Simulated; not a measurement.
# C11H14FN3: a spread of methods and bases

How do the results and run time of C11H14FN3 respond when the settings are drawn wide?

Computed with an electronic-structure code, Gaussian basis. Level: the settings change from run to run.

3 further runs of the same task are left out: 3 that didn't finish. Runs told in other sessions of the task aren't counted.

**1. The molecule**

The geometry comes from an earlier relaxation with r2SCAN-D4/def2-SVP; it is a stationary point, not always the lowest conformer.

SMILES `CN(C)c1ccc(F)c(C#N)c1N(C)C`, 29 atoms, charge 0, spin multiplicity 1.

Atoms are counted from 1 here; the program's logs count them from 0.

Bond lengths: C1–N2 1.456 Å, C1–H16 1.097 Å, C1–H17 1.110 Å, C1–H18 1.102 Å, N2–C3 1.445 Å, N2–C4 1.409 Å, C3–H19 1.100 Å, C3–H20 1.113 Å, C3–H21 1.101 Å, C4–C5 1.403 Å, C4–C12 1.438 Å, C5–C6 1.399 Å, C5–H22 1.091 Å, C6–C7 1.381 Å, C6–H23 1.092 Å, C7–F8 1.336 Å, C7–C9 1.410 Å, C9–C10 1.425 Å and more. Angles: N2–C1–H16 110.2°, N2–C1–H17 111.8°, N2–C1–H18 109.6°, H16–C1–H17 108.5°, H16–C1–H18 108.6°, H17–C1–H18 108.2°, C1–N2–C3 112.5°, C1–N2–C4 116.5°, C3–N2–C4 117.5°, N2–C3–H19 110.4°, N2–C3–H20 113.7°, N2–C3–H21 108.8°, H19–C3–H20 108.3°, H19–C3–H21 108.3°, H20–C3–H21 107.2°, N2–C4–C5 120.8°, N2–C4–C12 120.3°, C5–C4–C12 118.9° and more.

**2. wB97X/def2-mTZVPP**

The input, in.yaml:

```yaml
crystal:
  periodic: [false, false, false]
  atoms:
    - {symbol: C, position_ang: [-1.489734, -1.656714, 0.852218]}
    - {symbol: N, position_ang: [-1.373118, -0.966521, -0.425010]}
    - {symbol: C, position_ang: [-2.531822, -1.161574, -1.265638]}
    - {symbol: C, position_ang: [-0.800046, 0.320494, -0.395215]}
    - {symbol: C, position_ang: [-1.528619, 1.442105, -0.819010]}
    - {symbol: C, position_ang: [-1.016122, 2.742653, -0.774548]}
    - {symbol: C, position_ang: [0.267687, 2.921564, -0.299021]}
    - {symbol: F, position_ang: [0.800080, 4.146007, -0.252648]}
    - {symbol: C, position_ang: [1.068923, 1.831036, 0.095289]}
    - {symbol: C, position_ang: [2.440438, 2.103246, 0.369015]}
    - {symbol: N, position_ang: [3.565175, 2.346260, 0.560879]}
    - {symbol: C, position_ang: [0.549184, 0.502640, 0.066982]}
    - {symbol: N, position_ang: [1.311169, -0.579126, 0.487602]}
    - {symbol: C, position_ang: [2.262776, -0.485435, 1.576820]}
    - {symbol: C, position_ang: [1.512172, -1.713941, -0.394793]}
    - {symbol: H, position_ang: [-0.570178, -1.528182, 1.436982]}
    - {symbol: H, position_ang: [-2.343619, -1.274785, 1.450671]}
    - {symbol: H, position_ang: [-1.646686, -2.733253, 0.677227]}
    - {symbol: H, position_ang: [-2.355095, -0.738227, -2.265577]}
    - {symbol: H, position_ang: [-3.463120, -0.712074, -0.855376]}
    - {symbol: H, position_ang: [-2.711861, -2.242558, -1.375469]}
    - {symbol: H, position_ang: [-2.558939, 1.305958, -1.152053]}
    - {symbol: H, position_ang: [-1.607411, 3.607106, -1.082599]}
    - {symbol: H, position_ang: [2.241430, -1.436131, 2.140043]}
    - {symbol: H, position_ang: [1.978211, 0.324704, 2.262076]}
    - {symbol: H, position_ang: [3.302439, -0.307501, 1.246700]}
    - {symbol: H, position_ang: [0.680420, -1.789570, -1.105949]}
    - {symbol: H, position_ang: [2.464541, -1.620776, -0.953289]}
    - {symbol: H, position_ang: [1.551728, -2.647406, 0.193690]}
basis:
  gaussian: {orbitals: def2-mTZVPP}
hamiltonian: {xc: {name: wB97X}}
scf: {omitted_lower_state_checks: [starts]}
output: {forces: true}
```

On the command line:

```console
> dft run in.yaml --threads 4 --pin off --events-out ev --progress --plain --max-ram 6963MiB
```

Output, cut to the lines that bear on the results:

```text
Functional definition: wB97X
  name "wB97X"
  cite "Chai & Head-Gordon, J. Chem. Phys. 128, 084106 (2008) doi:10.1063/1.2834918"
  cite "Becke, J. Chem. Phys. 107, 8554 (1997) doi:10.1063/1.475007"
[...]
  # The coefficients of nought are those of the uniform gas.
[...]
      + exact_x_lr(omega)
[...]
      + integral(e_c_pw_opposite_spin*poly(b97_u_opposite, 1, cos1, cos2, cos3, cos4))
[...]
3454 factors; integrals over basis functions are off by at most 1.2e-3 eV
776 factors; integrals over basis functions are off by at most 1.1e-5 eV
[...]
mean field -18821.96765760 eV, -691.6945534288 hartree, gradient 5.4e-5 eV, S^2 0.000000; 0 other end points of the search recorded, 0 dependent functions left out
[...]
reference -18821.96761458 eV, -691.6945518478 hartree; 55, 55 occupied and 320, 320 virtual orbitals, 3454 factors
Total energy: -18821.96761458 eV, -691.6945518478 hartree
Atom 0 at    -1.489734    -1.656714     0.852218 Å, force    -0.092684    -0.038676     0.284723 eV/Å
Atom 1 at    -1.373118    -0.966521    -0.425010 Å, force     0.061468    -0.144996    -0.027585 eV/Å
Atom 2 at    -2.531822    -1.161574    -1.265638 Å, force    -0.299681    -0.030114    -0.160793 eV/Å
Atom 3 at    -0.800046     0.320494    -0.395215 Å, force     0.096166     0.571085     0.052171 eV/Å
Atom 4 at    -1.528619     1.442105    -0.819010 Å, force     0.235062    -0.104305     0.181539 eV/Å
[...]
Atom 13 at     2.262776    -0.485435     1.576820 Å, force     0.178252    -0.007979     0.224478 eV/Å
Atom 14 at     1.512172    -1.713941    -0.394793 Å, force     0.085593    -0.157986    -0.221704 eV/Å
Atom 15 at    -0.570178    -1.528182     1.436982 Å, force    -0.254839    -0.051148    -0.158902 eV/Å
Atom 16 at    -2.343619    -1.274785     1.450671 Å, force     0.229944    -0.097752    -0.187260 eV/Å
Atom 17 at    -1.646686    -2.733253     0.677227 Å, force     0.047056     0.294793     0.018474 eV/Å
Atom 18 at    -2.355095    -0.738227    -2.265577 Å, force    -0.033889    -0.125386     0.254914 eV/Å
Atom 19 at    -3.463120    -0.712074    -0.855376 Å, force     0.276362    -0.115849    -0.084614 eV/Å
Atom 20 at    -2.711861    -2.242558    -1.375469 Å, force     0.068459     0.293509     0.028014 eV/Å
Atom 21 at    -2.558939     1.305958    -1.152053 Å, force     0.303994     0.044672     0.081767 eV/Å
Atom 22 at    -1.607411     3.607106    -1.082599 Å, force     0.175430    -0.275986     0.083460 eV/Å
Atom 23 at     2.241430    -1.436131     2.140043 Å, force    -0.013717     0.274710    -0.162098 eV/Å
Atom 24 at     1.978211     0.324704     2.262076 Å, force     0.072189    -0.220841    -0.164114 eV/Å
Atom 25 at     3.302439    -0.307501     1.246700 Å, force    -0.306979    -0.043144     0.058032 eV/Å
Atom 26 at     0.680420    -1.789570    -1.105949 Å, force     0.256141     0.008182     0.193492 eV/Å
Atom 27 at     2.464541    -1.620776    -0.953289 Å, force    -0.274092    -0.018781     0.171085 eV/Å
Atom 28 at     1.551728    -2.647406     0.193690 Å, force    -0.026534     0.270246    -0.136923 eV/Å
Dipole moment:    -0.992045    -0.877675    -0.093475 e Å
Checks for a lower state left out: starts
```

Wall time 43 s (4 threads of Arm Neoverse V2, shared host); peak memory 2.9 GiB.

Largest force 2.248 eV/Å, dipole 6.38 D.

**3. B97/def2-mTZVPP**

Set apart from the defaults: multiplicity 3.

in.yaml: that of step 2 with these lines changed.

```diff
@@ -34,4 +34,3 @@
   gaussian: {orbitals: def2-mTZVPP}
-hamiltonian: {xc: {name: wB97X}}
-scf: {omitted_lower_state_checks: [starts]}
-output: {forces: true}
+magnetization: {spin_polarized: true, initial_magnetization: 2}
+hamiltonian: {xc: {name: B97}}
```

Launched as before.

Output, cut to the lines that bear on the results:

```text
Functional definition: B97
  name "B97"
  cite "Becke, J. Chem. Phys. 107, 8554 (1997) doi:10.1063/1.475007"
[...]
      + integral(e_c_pw_opposite_spin*poly(b97_u_opposite, cos0, cos1, cos2))
3450 factors; their error is unknown
[...]
mean field -18817.28727393 eV, -691.5225525017 hartree, gradient 1.7e-5 eV, S^2 2.010809; 5 other end points of the search recorded, 0 dependent functions left out
reference -18817.28730775 eV, -691.5225537445 hartree; 56, 54 occupied and 319, 321 virtual orbitals, 3450 factors
Total energy: -18817.28730775 eV, -691.5225537445 hartree
```

Wall time 2.2 min (4 threads of Arm Neoverse V2, shared host); peak memory 2.2 GiB.

⟨S²⟩ 2.011.

**4. HF/aug-cc-pVDZ**

This run has a grid of angular degree 23.

in.yaml: that of step 3 with these lines changed.

```diff
@@ -33,4 +33,5 @@
 basis:
-  gaussian: {orbitals: def2-mTZVPP}
-magnetization: {spin_polarized: true, initial_magnetization: 2}
-hamiltonian: {xc: {name: B97}}
+  gaussian: {orbitals: aug-cc-pVDZ, final_grid: {core_spheres: 8, valence_spheres: 7, degree: 23}}
+hamiltonian: {xc: {name: HF}}
+scf: {omitted_lower_state_checks: [starts]}
+output: {forces: true}
```

Launched as before.

Output, cut to the lines that bear on the results:

```text
Functional definition: HF
  name "HF"
  cite "Fock, Z. Phys. 61, 126 (1930) doi:10.1007/BF01340294"
  parent pbe
[...]
4684 factors; integrals over basis functions are off by at most 1.0e-3 eV
a decomposition lacks memory, so integrals are fitted
5137 factors; their error is unknown
[...]
mean field -18707.86487480 eV, -687.5013535025 hartree, gradient 1.6e-5 eV, S^2 0.000000; 0 other end points of the search recorded, 0 dependent functions left out
[...]
reference -18707.86487480 eV, -687.5013535025 hartree; 55, 55 occupied and 416, 416 virtual orbitals, 5137 factors
Total energy: -18707.86487480 eV, -687.5013535025 hartree
Atom 0 at    -1.489734    -1.656714     0.852218 Å, force    -0.075729    -0.037452     0.504539 eV/Å
Atom 1 at    -1.373118    -0.966521    -0.425010 Å, force    -0.031367    -0.343822    -0.025065 eV/Å
[...]
Atom 20 at    -2.711861    -2.242558    -1.375469 Å, force     0.088414     0.448487     0.035339 eV/Å
Atom 21 at    -2.558939     1.305958    -1.152053 Å, force     0.550147     0.124358     0.140812 eV/Å
Atom 22 at    -1.607411     3.607106    -1.082599 Å, force     0.262096    -0.426845     0.123643 eV/Å
Atom 23 at     2.241430    -1.436131     2.140043 Å, force    -0.015179     0.415844    -0.233980 eV/Å
Atom 24 at     1.978211     0.324704     2.262076 Å, force     0.123540    -0.380698    -0.240524 eV/Å
Atom 25 at     3.302439    -0.307501     1.246700 Å, force    -0.515494    -0.115337     0.133145 eV/Å
Atom 26 at     0.680420    -1.789570    -1.105949 Å, force     0.541100    -0.007774     0.318992 eV/Å
Atom 27 at     2.464541    -1.620776    -0.953289 Å, force    -0.391386    -0.052076     0.229825 eV/Å
Atom 28 at     1.551728    -2.647406     0.193690 Å, force    -0.019559     0.417985    -0.221496 eV/Å
Dipole moment:    -1.064185    -0.877446    -0.121122 e Å
Checks for a lower state left out: starts
```

It took 64 s on 4 threads of Arm Neoverse V2, shared host; peak memory 3.4 GiB.

Largest force 4.482 eV/Å, dipole 6.65 D.

**5. PBEsol/6-31++G****

Set apart from the defaults: multiplicity 3, D3(BJ) dispersion.

in.yaml: that of step 4 with these lines changed.

```diff
@@ -33,4 +33,5 @@
 basis:
-  gaussian: {orbitals: aug-cc-pVDZ, final_grid: {core_spheres: 8, valence_spheres: 7, degree: 23}}
-hamiltonian: {xc: {name: HF}}
+  gaussian: {orbitals: "6-31++G**"}
+magnetization: {spin_polarized: true, initial_magnetization: 2}
+hamiltonian: {xc: {name: PBEsol}, dispersion: d3bj}
 scf: {omitted_lower_state_checks: [starts]}
```

Same command.

Output, cut to the lines that bear on the results:

```text
Functional definition: PBEsol
  name "PBEsol"
  cite "Perdew et al., Phys. Rev. Lett. 100, 136406 (2008) doi:10.1103/PhysRevLett.100.136406"
  cite "Perdew, Burke & Ernzerhof, Phys. Rev. Lett. 77, 3865 (1996) doi:10.1103/PhysRevLett.77.3865"
  parent pbesol
[...]
3712 factors; their error is unknown
[...]
mean field -18721.90608305 eV, -688.0173583884 hartree, gradient 2.3e-5 eV, S^2 2.003276; 0 other end points of the search recorded, 0 dependent functions left out
[...]
reference -18721.90621782 eV, -688.0173633409 hartree; 56, 54 occupied and 313, 315 virtual orbitals, 3712 factors
Total energy: -18722.33925039 eV, -688.0332769944 hartree
Atom 0 at    -1.489734    -1.656714     0.852218 Å, force     0.178460    -0.265718     0.063024 eV/Å
Atom 1 at    -1.373118    -0.966521    -0.425010 Å, force    -0.094673     0.684122     0.370020 eV/Å
[...]
Atom 20 at    -2.711861    -2.242558    -1.375469 Å, force     0.021339    -0.137199     0.030079 eV/Å
Atom 21 at    -2.558939     1.305958    -1.152053 Å, force    -0.075679    -0.033427    -0.049340 eV/Å
Atom 22 at    -1.607411     3.607106    -1.082599 Å, force    -0.096714     0.087617     0.034153 eV/Å
Atom 23 at     2.241430    -1.436131     2.140043 Å, force    -0.023668    -0.138363     0.016309 eV/Å
Atom 24 at     1.978211     0.324704     2.262076 Å, force    -0.013685     0.121300     0.004197 eV/Å
Atom 25 at     3.302439    -0.307501     1.246700 Å, force     0.071583     0.024862    -0.149121 eV/Å
Atom 26 at     0.680420    -1.789570    -1.105949 Å, force    -0.046152     0.029562    -0.084150 eV/Å
Atom 27 at     2.464541    -1.620776    -0.953289 Å, force     0.157724     0.085201     0.017612 eV/Å
Atom 28 at     1.551728    -2.647406     0.193690 Å, force     0.018402    -0.098759     0.063904 eV/Å
Dipole moment:    -1.206619    -1.532526    -0.045869 e Å
Checks for a lower state left out: starts
```

Run time: 33 s. Hardware: 4 threads of Arm Neoverse V2, shared host; peak memory 1 GiB.

Largest force 3.206 eV/Å, dipole 9.37 D, ⟨S²⟩ 2.003.

**6. The runs in one table**

| level | charge | multiplicity | geometry | functions | energy (eV) | time |
| --- | --- | --- | --- | --- | --- | --- |
| wB97X/def2-mTZVPP | 0 | 1 | relaxed | 375 | -18821.968 | 43 s |
| B97/def2-mTZVPP | 0 | 3 | relaxed | 375 | -18817.287 | 2.2 min |
| HF/aug-cc-pVDZ | 0 | 1 | relaxed | 471 | -18707.865 | 64 s |
| PBEsol/6-31++G** | 0 | 3 | relaxed | 369 | -18722.339 | 33 s |

**7. What came out**

| quantity | value |
| --- | --- |
| runs | 4 |
| quickest | PBEsol/6-31++G**, 33 s |
| slowest | B97/def2-mTZVPP, 2.2 min |
| spread of total energies, same state and geometry | 114.1 eV |
| dipole, same state and geometry | 6.38 to 6.65 D |

**Reading.** B97/def2-mTZVPP took 4 times as long as PBEsol/6-31++G**. The jobs differ in tasks and options as well as level. The totals spread over 114 eV; they can't be compared across methods or bases. At the r2SCAN-D4/def2-SVP geometry and in the same state, the sound runs without point charges leave forces up to 4.48 eV/Å (HF/aug-cc-pVDZ).
